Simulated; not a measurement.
# HfWO6: a trial structure relaxed, part 2 of 4

Aim: relax a trial structure of HfWO6 and see where it ends.

DFT PBE, scalar-relativistic, plane waves, PAW.

### 3 Rough relaxation on the coarse mesh

Contents of input.yaml:

```yaml
crystal:
  lattice:
    - [6.2889806, 0.0, 0.0]
    - [-3.1444903, 5.44641697, 0.0]
    - [0.0, 0.0, 6.07044317]
  atoms:
    - { symbol: Hf, position: [0.66666667, 0.33333333, 0.0] }
    - { symbol: W, position: [0.33333333, 0.66666667, 0.5] }
    - { symbol: O, position: [0.5265245, 0.053049, 0.72062413] }
    - { symbol: O, position: [0.5265245, 0.4734755, 0.72062413] }
    - { symbol: O, position: [0.946951, 0.4734755, 0.72062413] }
    - { symbol: O, position: [0.5265245, 0.053049, 0.27937587] }
    - { symbol: O, position: [0.5265245, 0.4734755, 0.27937587] }
    - { symbol: O, position: [0.946951, 0.4734755, 0.27937587] }
basis:
  ecutwfc: 420
kpoints:
  mp_grid: { grid: [3, 3, 4] }
hamiltonian:
  xc: pbe
scf:
  occupations: { method: gaussian, width: 0.1 }
  lower_state_search: "off"
output:
  forces: true
  stress: true
  eigenvalues: true
  populations: true
magnetization:
  spin_polarized: true
relax:
  adjacent_minimum: "off"
  f_tol: 0.04
  max_steps: 70
  cell: { stress_tol: 0.4 }
```

Started as:

```console
dft run input.yaml --threads 1 --pin off --max-ram 2560MiB --backend cpu --events-out ev --progress --plain --runs-dir out
```

What it wrote:

```text
Warning: RAYON_NUM_THREADS=1 ignored (pool sized by the plan → 1); use --threads N
band count auto-derived: 49 (N_el = 76.0; filled up to band 38; 46 by the electrons, moments and atoms)
Engine: dft, x86_64-unknown-linux-gnu
Pseudopotentials: kind: paw
Pseudopotential: Hf, paw, valence charge 26, recommended cutoff 420 eV (normal), Hf.paw
Pseudopotential: W, paw, valence charge 14, recommended cutoff 420 eV (normal), W.paw
Pseudopotential: O, paw, valence charge 6, recommended cutoff 420 eV (normal), O.paw
Functional definition: PBE
  parameter kappa = 0.804
  parameter beta = 0.06672455060314922
  exchange = pbe_x(kappa = kappa, mu = beta*pi^2/3)
  correlation = pbe_c(beta = beta)
Crystal: 8 atoms, lattice volume = 207.927 Å³
Basis set: ecut = 420 eV, 4089 PW (Γ), exchange–correlation on 90×90×90 points (8 copies of the dense FFT grid, shifted against one another)
Bands: 49, of which v1, the nominal top of the filled ones, is band 38 counted from 1 (37 counted from 0)
Symmetry: 12 space group operations
Space group: P-6m2 (ITA 187), of the structure as read, at distance tolerance 5.9e-5 Å
k-points: 9 of 36 (time reversal used)
Non-local potential: Hf, projectors of the file, l = 0: 3, l = 1: 2, l = 2: 2, l = 3: 3
Non-local potential: W, projectors of the file, l = 0: 3, l = 1: 2, l = 2: 2, l = 3: 1
Non-local potential: O, projectors of the file, l = 0: 2, l = 1: 2, l = 2: 1
PAW form: soft (Blöchl's): semilocal exchange-correlation on the pseudo side does not see the compensation charge
PAW one-centre angular grid: Hf, 590 points (default); XC on 64 Gauss nodes
PAW one-centre angular grid: W, 590 points (default); XC on 64 Gauss nodes
PAW one-centre angular grid: O, 110 points (default); XC on 64 Gauss nodes
Initial density: superposition of atomic densities (chi_scale 0.1, normalization cell, long waves kept (reshape's long-wave potential 0.23 eV rms))
Initial wavefunctions: pseudopotential atomic-orbital guess
Functional: x = pbe(κ = 0.804, μ = 0.2195149727645171), c = pbe(β = 0.06672455060314922)
SCF iter   1: F=—  HF=-29515.854583 eV  |F-HF|=—  |Δ(HF+E_count)|=         —  Δρ=7.28e-2 (↑7.28e-2 ↓7.28e-2)  dr2=1.60e2  dr2_m=0.00e0  M=0.000 μB ∫|m|=0.000 μB  β_m=0.30  ethr=3.10e-3  ⟨swp⟩=5.9  Hψ=1743  notcnv=0  defer=5
preconditioner: auto → none  [metal: Δε(μ)=0.024 eV  Ē_g=11.959 eV  σ=0.100 eV  W_gap=0.13  n_scr=40 (ndim 8)  ℏωp=19.9 eV  f_vac=0.322  D(μ)=12.76/eV (n_scr^D=144)  sad-step TF]
SCF iter   2: F=—  HF=-29500.332452 eV  |F-HF|=—  |Δ(HF+E_count)|=    1.55e1  Δρ=3.29e-2 (↑3.29e-2 ↓3.29e-2)  dr2=3.42e1  dr2_m=0.00e0  M=0.000 μB ∫|m|=0.000 μB  β_m=0.34  ethr=3.10e-3  ⟨swp⟩=3.0  Hψ=1003  notcnv=0  defer=13
SCF iter   3: F=—  HF=-29520.396955 eV  |F-HF|=—  |Δ(HF+E_count)|=    2.01e1  Δρ=1.28e-1 (↑1.28e-1 ↓1.28e-1)  dr2=2.86e2  dr2_m=0.00e0  M=0.000 μB ∫|m|=0.000 μB  β_m=0.22  ethr=3.10e-3  ⟨swp⟩=3.9  Hψ=1201  notcnv=0  defer=13  recentre
SCF iter   4: F=—  HF=-29496.205651 eV  |F-HF|=—  |Δ(HF+E_count)|=    2.42e1  Δρ=1.32e-2 (↑1.32e-2 ↓1.32e-2)  dr2=3.63e0  dr2_m=0.00e0  M=0.000 μB ∫|m|=0.000 μB  β_m=0.30  ethr=3.10e-3  ⟨swp⟩=3.0  Hψ=1022  notcnv=0  defer=14
SCF iter   5: F=—  HF=-29495.859670 eV  |F-HF|=—  |Δ(HF+E_count)|=   3.46e-1  Δρ=9.60e-3 (↑9.60e-3 ↓9.60e-3)  dr2=1.40e0  dr2_m=0.00e0  M=0.000 μB ∫|m|=0.000 μB  β_m=0.49  ethr=3.10e-3  ⟨swp⟩=2.2  Hψ=809  notcnv=0  defer=21
SCF iter   6: F=—  HF=-29495.957617 eV  |F-HF|=—  |Δ(HF+E_count)|=   9.79e-2  Δρ=7.28e-3 (↑7.28e-3 ↓7.28e-3)  dr2=1.07e0  dr2_m=0.00e0  M=0.000 μB ∫|m|=0.000 μB  β_m=0.52  ethr=1.84e-3  ⟨swp⟩=2.0  Hψ=840  notcnv=0  defer=21
SCF iter   7: F=—  HF=-29487.001099 eV  |F-HF|=—  |Δ(HF+E_count)|=    8.96e0  Δρ=9.67e-2 (↑9.32e-2 ↓9.67e-2)  dr2=3.47e1  dr2_m=1.40e1  M=11.952 μB ∫|m|=11.952 μB  ethr=1.41e-3  ⟨swp⟩=1.2  Hψ=462  notcnv=0  defer=17
Mixer restart at iter 7: flushing history
SCF iter   8: F=—  HF=-29494.854093 eV  |F-HF|=—  |Δ(HF+E_count)|=         —  Δρ=3.26e-2 (↑3.02e-2 ↓3.26e-2)  dr2=1.26e1  dr2_m=5.95e-1  M=8.751 μB ∫|m|=9.062 μB  β_m=0.52  ethr=1.41e-3  ⟨swp⟩=4.3  Hψ=2124  notcnv=0  defer=41
SCF iter   9: F=—  HF=-29514.769149 eV  |F-HF|=—  |Δ(HF+E_count)|=    1.99e1  Δρ=8.74e-2 (↑8.74e-2 ↓8.69e-2)  dr2=9.10e1  dr2_m=5.77e0  M=2.000 μB ∫|m|=3.024 μB  β_m=0.34  ethr=1.41e-3  ⟨swp⟩=3.7  Hψ=2200  notcnv=0  defer=82  recentre
SCF iter  10: F=—  HF=-29494.575852 eV  |F-HF|=—  |Δ(HF+E_count)|=    2.02e1  Δρ=2.97e-2 (↑2.97e-2 ↓2.40e-2)  dr2=4.38e-1  dr2_m=1.26e0  M=6.034 μB ∫|m|=6.559 μB  β_m=0.67  ethr=1.41e-3  ⟨swp⟩=4.5  Hψ=2537  notcnv=0  defer=66
SCF iter  11: F=—  HF=-29495.817504 eV  |F-HF|=—  |Δ(HF+E_count)|=    1.24e0  Δρ=3.19e-2 (↑3.19e-2 ↓3.12e-2)  dr2=5.60e0  dr2_m=1.32e0  M=3.498 μB ∫|m|=4.118 μB  β_m=0.25  ethr=5.77e-4  ⟨swp⟩=3.0  Hψ=1789  notcnv=0  defer=27  recentre
SCF iter  12: F=—  HF=-29495.236579 eV  |F-HF|=—  |Δ(HF+E_count)|=   5.81e-1  Δρ=2.27e-2 (↑2.27e-2 ↓1.77e-2)  dr2=1.58e0  dr2_m=5.11e-1  M=5.988 μB ∫|m|=6.450 μB  β_m=0.47  ethr=5.77e-4  ⟨swp⟩=3.1  Hψ=1715  notcnv=0  defer=27
SCF iter  13: F=—  HF=-29497.693862 eV  |F-HF|=—  |Δ(HF+E_count)|=    2.46e0  Δρ=4.55e-2 (↑3.77e-2 ↓4.55e-2)  dr2=3.26e1  dr2_m=4.21e-1  M=5.888 μB ∫|m|=6.024 μB  β_m=0.42  ethr=5.77e-4  ⟨swp⟩=3.2  Hψ=2079  notcnv=0  defer=49  recentre
SCF iter  14: F=—  HF=-29496.588409 eV  |F-HF|=—  |Δ(HF+E_count)|=    1.11e0  Δρ=3.17e-2 (↑3.17e-2 ↓2.80e-2)  dr2=1.10e1  dr2_m=6.24e-1  M=2.008 μB ∫|m|=2.634 μB  β_m=0.56  ethr=5.77e-4  ⟨swp⟩=3.1  Hψ=1874  notcnv=0  defer=45
SCF iter  15: F=—  HF=-29497.168098 eV  |F-HF|=—  |Δ(HF+E_count)|=   5.80e-1  Δρ=3.87e-2 (↑2.83e-2 ↓3.87e-2)  dr2=2.17e1  dr2_m=2.65e-1  M=4.562 μB ∫|m|=4.759 μB  β_m=0.44  ethr=5.77e-4  ⟨swp⟩=3.1  Hψ=1895  notcnv=1  defer=70
SCF iter  16: F=—  HF=-29496.267609 eV  |F-HF|=—  |Δ(HF+E_count)|=   9.00e-1  Δρ=1.90e-2 (↑1.30e-2 ↓1.90e-2)  dr2=4.31e0  dr2_m=1.39e-1  M=3.361 μB ∫|m|=4.030 μB  β_m=0.63  ethr=5.77e-4  ⟨swp⟩=2.2  Hψ=1442  notcnv=0  defer=67
SCF iter  17: F=—  HF=-29496.103483 eV  |F-HF|=—  |Δ(HF+E_count)|=   1.64e-1  Δρ=7.51e-3 (↑7.51e-3 ↓4.23e-3)  dr2=7.31e-2  dr2_m=4.92e-2  M=2.331 μB ∫|m|=3.475 μB  β_m=0.66  ethr=5.77e-4  ⟨swp⟩=2.2  Hψ=1143  notcnv=0  defer=44
SCF iter  18: F=—  HF=-29496.220709 eV  |F-HF|=—  |Δ(HF+E_count)|=   1.17e-1  Δρ=6.04e-3 (↑6.03e-3 ↓6.04e-3)  dr2=9.17e-2  dr2_m=5.13e-2  M=2.010 μB ∫|m|=4.237 μB  β_m=0.49  ethr=9.62e-5  ⟨swp⟩=2.1  Hψ=1680  notcnv=0  defer=40
SCF iter  19: F=—  HF=-29496.346656 eV  |F-HF|=—  |Δ(HF+E_count)|=   1.26e-1  Δρ=1.46e-2 (↑3.67e-3 ↓1.46e-2)  dr2=1.10e0  dr2_m=1.01e-1  M=2.000 μB ∫|m|=5.423 μB  β_m=0.82  ethr=9.62e-5  ⟨swp⟩=2.0  Hψ=1683  notcnv=0  defer=40  recentre
SCF iter  20: F=—  HF=-29496.322556 eV  |F-HF|=—  |Δ(HF+E_count)|=   2.41e-2  Δρ=9.92e-3 (↑3.69e-3 ↓9.92e-3)  dr2=5.21e-1  dr2_m=6.08e-2  M=2.000 μB ∫|m|=5.393 μB  β_m=0.24  ethr=9.62e-5  ⟨swp⟩=1.9  Hψ=1085  notcnv=0  defer=36
SCF iter  21: F=—  HF=-29496.318669 eV  |F-HF|=—  |Δ(HF+E_count)|=   3.89e-3  Δρ=1.94e-3 (↑1.94e-3 ↓1.94e-3)  dr2=4.03e-2  dr2_m=1.75e-3  M=2.000 μB ∫|m|=5.421 μB  β_m=0.60  ethr=9.62e-5  ⟨swp⟩=2.1  Hψ=1658  notcnv=0  defer=34
SCF iter  22: F=—  HF=-29496.318210 eV  |F-HF|=—  |Δ(HF+E_count)|=   4.60e-4  Δρ=1.82e-3 (↑1.82e-3 ↓1.34e-3)  dr2=2.45e-2  dr2_m=2.08e-3  M=2.000 μB ∫|m|=5.436 μB  β_m=0.80  ethr=5.30e-5  ⟨swp⟩=1.2  Hψ=932  notcnv=0  defer=27
SCF iter  23: F=—  HF=-29496.324014 eV  |F-HF|=—  |Δ(HF+E_count)|=   5.80e-3  Δρ=1.38e-3 (↑7.81e-4 ↓1.38e-3)  dr2=1.37e-2  dr2_m=7.20e-4  M=2.000 μB ∫|m|=5.884 μB  β_m=0.84  ethr=3.22e-5  ⟨swp⟩=2.1  Hψ=1481  notcnv=0  defer=27
SCF iter  24: F=—  HF=-29496.323792 eV  |F-HF|=—  |Δ(HF+E_count)|=   2.22e-4  Δρ=6.96e-4 (↑4.92e-4 ↓6.96e-4)  dr2=3.02e-3  dr2_m=2.23e-4  M=2.000 μB ∫|m|=5.862 μB  β_m=0.84  ethr=1.81e-5  ⟨swp⟩=1.0  Hψ=892  notcnv=0  defer=29
SCF iter  25: F=—  HF=-29496.323774 eV  |F-HF|=—  |Δ(HF+E_count)|=   1.85e-5  Δρ=2.27e-4 (↑2.27e-4 ↓1.03e-4)  dr2=2.77e-4  dr2_m=2.70e-5  M=2.000 μB ∫|m|=5.770 μB  β_m=0.68  ethr=3.97e-6  ⟨swp⟩=2.1  Hψ=1360  notcnv=0  defer=29
SCF iter  26: F=—  HF=-29496.323860 eV  |F-HF|=—  |Δ(HF+E_count)|=   8.62e-5  Δρ=3.96e-4 (↑7.06e-5 ↓3.96e-4)  dr2=8.30e-4  dr2_m=7.34e-5  M=2.000 μB ∫|m|=5.808 μB  β_m=0.68  ethr=3.65e-7  ⟨swp⟩=2.0  Hψ=1208  notcnv=0  defer=29
SCF iter  27: F=—  HF=-29496.323824 eV  |F-HF|=—  |Δ(HF+E_count)|=   3.65e-5  Δρ=1.29e-4 (↑5.03e-5 ↓1.29e-4)  dr2=5.15e-5  dr2_m=1.46e-5  M=2.000 μB ∫|m|=5.808 μB  β_m=0.73  ethr=3.65e-7  ⟨swp⟩=1.5  Hψ=927  notcnv=0  defer=29
SCF iter  28: F=—  HF=-29496.323751 eV  |F-HF|=—  |Δ(HF+E_count)|=   7.21e-5  Δρ=6.60e-5 (↑3.08e-5 ↓6.60e-5)  dr2=2.58e-5  dr2_m=1.24e-6  M=2.000 μB ∫|m|=5.820 μB  β_m=0.52  ethr=6.78e-8  ⟨swp⟩=2.1  Hψ=1178  notcnv=0  defer=29
SCF iter  29: F=—  HF=-29496.323747 eV  |F-HF|=—  |Δ(HF+E_count)|=   3.96e-6  Δρ=1.60e-5 (↑9.16e-6 ↓1.60e-5)  dr2=1.75e-6  dr2_m=1.79e-7  M=2.000 μB ∫|m|=5.821 μB  β_m=0.53  ethr=3.40e-8  ⟨swp⟩=2.1  Hψ=1144  notcnv=0  defer=29
SCF iter  30: F=—  HF=-29496.323748 eV  |F-HF|=—  |Δ(HF+E_count)|=   4.41e-8  Δρ=6.19e-6 (↑2.37e-6 ↓6.19e-6)  dr2=1.31e-7  dr2_m=2.81e-8  M=2.000 μB ∫|m|=5.820 μB  β_m=0.63  ethr=2.31e-9  ⟨swp⟩=1.4  Hψ=872  notcnv=0  defer=29
SCF iter  31: F=-29496.323748 eV  HF=-29496.323748 eV  |F-HF|=4.10e-9  |Δ(HF+E_count)|=   1.66e-8  Δρ=1.39e-6 (↑8.66e-7 ↓1.39e-6)  dr2=6.56e-9  dr2_m=1.95e-9  M=2.000 μB ∫|m|=5.820 μB  ethr=1.32e-10  ⟨swp⟩=10.1  Hψ=3088  notcnv=0
SCF 1 converged in 31 iterations: F = -29496.323748 eV  dr2 = 6.56e-9
relax step   1: F+E_penalty+E_count = -29496.32374754 eV  Δ(F+E_penalty+E_count) = +0.000e0 eV  max|allowed force component| = 2.111e0 eV/Å  Δτ_max = 0.0000 Å  P = -22.179 GPa  Ω = 207.927 Å³  (31 SCF iters, dr2 threshold 1.00e-7 eV, accepted)
[... from here on, the SCF cycles and remarks between the steps are left out ...]
relax step   2: F+E_penalty+E_count = -29502.14727222 eV  Δ(F+E_penalty+E_count) = -5.824e0 eV  max|allowed force component| = 2.989e0 eV/Å  Δτ_max = 0.1175 Å  P = -25.921 GPa  Ω = 182.254 Å³  energy of the carried Pulay correction = +6.243e-2 eV  (15 SCF iters, dr2 threshold 8.00e-7 eV, accepted)
relax step   3: F+E_penalty+E_count = -29507.81893619 eV  Δ(F+E_penalty+E_count) = -5.672e0 eV  max|allowed force component| = 2.402e0 eV/Å  Δτ_max = 0.1219 Å  P = -24.871 GPa  Ω = 160.024 Å³  energy of the carried Pulay correction = +1.236e-1 eV  (11 SCF iters, dr2 threshold 8.00e-7 eV, accepted)
relax step   4: F+E_penalty+E_count = -29511.26778896 eV  Δ(F+E_penalty+E_count) = -3.449e0 eV  max|allowed force component| = 8.567e-1 eV/Å  Δτ_max = 0.0984 Å  P = -13.993 GPa  Ω = 140.565 Å³  energy of the carried Pulay correction = +1.835e-1 eV  (11 SCF iters, dr2 threshold 8.00e-7 eV, accepted)
relax step   5: F+E_penalty+E_count = -29512.39936667 eV  Δ(F+E_penalty+E_count) = -1.132e0 eV  max|allowed force component| = 3.291e-1 eV/Å  Δτ_max = 0.0869 Å  P = +0.746 GPa  Ω = 124.512 Å³  energy of the carried Pulay correction = +2.382e-1 eV  (11 SCF iters, dr2 threshold 8.00e-7 eV, accepted)
relax step   6: F+E_penalty+E_count = -29512.45087059 eV  Δ(F+E_penalty+E_count) = -5.150e-2 eV  max|allowed force component| = 1.323e-1 eV/Å  Δτ_max = 0.0545 Å  P = -0.542 GPa  Ω = 125.764 Å³  energy of the carried Pulay correction = +2.337e-1 eV  (9 SCF iters, dr2 threshold 8.00e-7 eV, accepted)
relax step   7: F+E_penalty+E_count = -29512.45822839 eV  Δ(F+E_penalty+E_count) = -7.358e-3 eV  max|allowed force component| = 2.075e-2 eV/Å  Δτ_max = 0.0152 Å  P = +0.097 GPa  Ω = 125.232 Å³  energy of the carried Pulay correction = +2.356e-1 eV  (9 SCF iters, dr2 threshold 8.00e-7 eV, accepted)
relax step   8: F+E_penalty+E_count = -29512.41986466 eV  Δ(F+E_penalty+E_count) = +3.836e-2 eV  max|allowed force component| = 2.009e-2 eV/Å  Δτ_max = 0.0000 Å  P = -0.458 GPa  Ω = 125.232 Å³  stress off target by 4.80e-1 GPa  SCF on the basis re-selected at this cell (its energy is not comparable with the rows above)  (9 SCF iters)
relax step   9: F+E_penalty+E_count = -29512.42174461 eV  Δ(F+E_penalty+E_count) = -1.880e-3 eV  max|allowed force component| = 9.147e-3 eV/Å  Δτ_max = 0.0014 Å  P = +0.045 GPa  Ω = 124.869 Å³  energy of the carried Pulay correction = +1.358e-3 eV  (8 SCF iters, dr2 threshold 5.75e-7 eV, accepted)
relax step  10: F+E_penalty+E_count = -29512.42074490 eV  Δ(F+E_penalty+E_count) = +9.997e-4 eV  max|allowed force component| = 9.141e-3 eV/Å  Δτ_max = 0.0000 Å  P = +0.029 GPa  Ω = 124.869 Å³  stress off target by 3.14e-2 GPa  SCF on the basis re-selected at this cell (its energy is not comparable with the rows above)  (4 SCF iters)
basis re-selected at this cell: Δ(F+E_penalty+E_count) = +9.997e-4 eV, ΔP = -0.016 GPa vs the last step (what re-selecting the basis moved, of the pressure what is left beyond the Pulay correction that the steps carried, after the strain that the cell walked since its last selection, with what the two solves' SCF thresholds leave and, on support functions, any second-order correction that the steps lacked; it is no measure of the basis error at this ecutwfc). This SCF's stress stands 3.14e-2 GPa from its target on what of the cell is left free (relax.cell.stress_tol is 4.00e-1 GPa) and its largest allowed force component is 9.14e-3 eV/Å (relax.f_tol is 4.00e-2 eV/Å): within both
SCF converged after 4 iterations
Magnetization: 1.0933 μB (38.5466 up, 37.4534 down)
Absolute magnetization: 1.2942 μB (∫|ρ↑−ρ↓|, with the PAW one-centre terms)
Spin contamination: 0.0059 ħ² per cell (⟨S²⟩ above its minimum at these occupations)
Per-site moments (μB) at R_I (Å): [(-0.009350996998074108, 0.8516427755045716), (-0.02974534664213212, 0.7862314484485732), (0.1769847346244636, 0.7862314484485734), (0.17698473462446374, 0.7862314484485733), (0.1769847346244637, 0.7862314484485732), (0.1769847346244639, 0.7862314484485734), (0.17698473462446396, 0.7862314484485733), (0.17698473462446385, 0.7862314484485732)]
Free energy (F): -29512.420745 eV
Harris-Foulkes:  -29512.420745 eV  (|F-HF|=9.42e-10)
Internal energy: -29512.408748 eV  (E = F + TS)
E sigma→0 (E₀):  -29512.414747 eV
Entropy (-TS):   -0.011997 eV (-1.500 meV/atom)
Fermi energy:    5.649714 eV
--- Per-component energies (eV) ---
  E_band       = -707.697634
  E_kinetic    = 1905.571229
  E_local      = -12320.248620  (includes V_loc(G=0)·N_el)
  E_nonlocal   = -956.115181
  E_hartree    = 5316.538442
  E_xc         = -1002.233062
  E_vxc        = -1059.544437  (∫ρ·V_xc dr)
  E_paw        = -16435.144554  (= ΣΔE_a)
  E_vpaw       = 1089.548960  (= ΣTr[D̂ρ^β])
  E_aug_tail   = 0.014522  (compensation charges beyond the density's cutoff)
  E_ewald      = -6020.791526
  E_smearing   = -0.011997  (= −TS)
  E_closure    = 0.000000  (closes the sum)
  Σ components = -29512.420745   (vs F -29512.420745, Δ=0.00e0)
--- Forces (eV/Å), atoms counted from 1 ---
  atom   1  Hf     0.00000000    -0.00000000    -0.00000000
  atom   2  W      0.00000000    -0.00000000     0.00000000
  atom   3  O     -0.00000000     0.00914109     0.00405228
  atom   4  O      0.00791642    -0.00457055     0.00405228
  atom   5  O     -0.00791642    -0.00457055     0.00405228
  atom   6  O      0.00000000     0.00914109    -0.00405228
  atom   7  O      0.00791642    -0.00457055    -0.00405228
  atom   8  O     -0.00791642    -0.00457055    -0.00405228
  max |Σ_I F_I| component: 5.20e-18 eV/Å
--- Stress (GPa, compression-positive) ---
        0.031439       0.000000       0.000000
       -0.000000       0.031439       0.000000
        0.000000       0.000000       0.023470
  P = ⅓ Tr σ = 0.0288 GPa (0.288 kbar)
--- Band table (eV; the first three rows and the last of 18) ---
  k-point 0 ↑: bands = ["-69.1869", "-55.0530", "-33.4617", "-33.4617", "-33.4090", "-23.9001", "-23.9001", "-23.8294", "-12.8631", "-11.4351", "-11.4351", "-11.2905", "-11.2905", "-10.5747", "-4.9515", "-4.9369", "-4.9180", "-4.9180", "-4.9020", "-4.9020", "-4.8932", "-0.3701", "-0.1801", "0.1317", "0.1317", "0.2430", "0.2430", "2.5435", "2.5435", "3.0215", "3.7501", "3.7501", "4.2814", "4.2814", "4.5266", "5.3988", "5.5020", "5.9679", "5.9679", "7.4346", "8.6047", "8.6047", "11.0197", "11.0671", "11.0671", "11.9699", "13.2935", "13.2935", "16.5354"]
[... 3 lines left out ...]
--- Relaxed structure (8 steps of the walk, 8 accepted, 2 SCFs on fresh bases) ---
  F+E_penalty+E_count = -29512.42074490 eV   max|allowed force component| = 9.141e-3 eV/Å   (the final SCF, on the basis selected at the relaxed cell)
  cell:  # Å, volume = 124.8690 Å³
    - [5.496848448709546, -4.397216785350652e-17, 3.9549161845596645e-17]
    - [-2.748424224354773, 4.76041039733555, -1.9774580922798314e-17]
    - [3.817485766480666e-17, 1.0146765447145372e-32, 4.771958020316526]
  atoms:
    - { symbol: Hf, position: [0.6666666666666666, 0.3333333333333333, -1.5806406481022564e-18] }
    - { symbol: W, position: [0.3333333333333333, 0.6666666666666666, 0.5] }
    - { symbol: O, position: [0.49233597451841776, -0.015328050963164482, 0.742688784198526] }
    - { symbol: O, position: [0.49233597451841776, 0.5076640254815823, 0.742688784198526] }
    - { symbol: O, position: [1.0153280509631646, 0.5076640254815823, 0.742688784198526] }
    - { symbol: O, position: [0.49233597451841776, -0.01532805096316448, 0.25731121580147404] }
    - { symbol: O, position: [0.49233597451841776, 0.5076640254815823, 0.25731121580147404] }
    - { symbol: O, position: [1.0153280509631646, 0.5076640254815823, 0.25731121580147404] }
--- Löwdin populations: 8 sites ---
  site symbol       q [e]    m [muB]
     0     Hf     24.4910    -0.0434
     1      W     12.0546    -0.0811
     2      O      6.5302     0.2041
     3      O      6.5302     0.2041
     4      O      6.5302     0.2041
     5      O      6.5302     0.2041
     6      O      6.5302     0.2041
     7      O      6.5302     0.2041
  spilling = 0.003598 (of n_electrons = 76.000000)
```

Run time: 3.4 min. Hardware: 1 thread of Intel Xeon at 2.70GHz, shared host; peak memory 0.57 GiB.

Relaxation path:

| step | E - E(step 1) (eV/cell) | largest force component (eV/Å) | pressure (GPa) | volume (Å³) |
| --- | --- | --- | --- | --- |
| 1 | 0.0000 | 2.1110 | -22.18 | 207.93 |
| 2 | -5.8235 | 2.9894 | -25.92 | 182.25 |
| 3 | -11.4952 | 2.4022 | -24.87 | 160.02 |
| 4 | -14.9440 | 0.8567 | -13.99 | 140.56 |
| 5 | -16.0756 | 0.3291 | 0.75 | 124.51 |
| 6 | -16.1271 | 0.1323 | -0.54 | 125.76 |
| 7 | -16.1345 | 0.0207 | 0.10 | 125.23 |
| 8 | -16.0961 | 0.0201 | -0.46 | 125.23 |
| 9 | -16.0980 | 0.0091 | 0.04 | 124.87 |
| 10 | -16.0970 | 0.0091 | 0.03 | 124.87 |

Step 1 is the start. Steps 8, 10 each repeat the geometry before them on a plane-wave basis chosen anew, so the energy can jump there without any move.

|  | before | after | change |
| --- | --- | --- | --- |
| a (Å) | 6.289 | 5.497 | -12.6 % |
| b (Å) | 6.289 | 5.497 | -12.6 % |
| c (Å) | 6.070 | 4.772 | -21.4 % |
| volume (Å³/atom) | 25.99 | 15.61 | -39.9 % |
| shortest distance (Å) | 2.282 | 1.906 | -16.5 % |
| space group (0.01 Å) | P-6m2 | P-6m2 | same |

The run keeps the 12 symmetry operations of the start, so it could not have lowered the symmetry.

By site:

```csv
atom,moment in the atom's sphere (μB),Löwdin electrons
Hf1,-0.01,24.49
W2,-0.03,12.05
O3,0.18,6.53
O4,0.18,6.53
O5,0.18,6.53
O6,0.18,6.53
O7,0.18,6.53
O8,0.18,6.53
```

The Löwdin counts miss 0.27 of the 76 electrons, which the atomic orbitals do not span, so they are no charges.

[end of part 2 of 4]
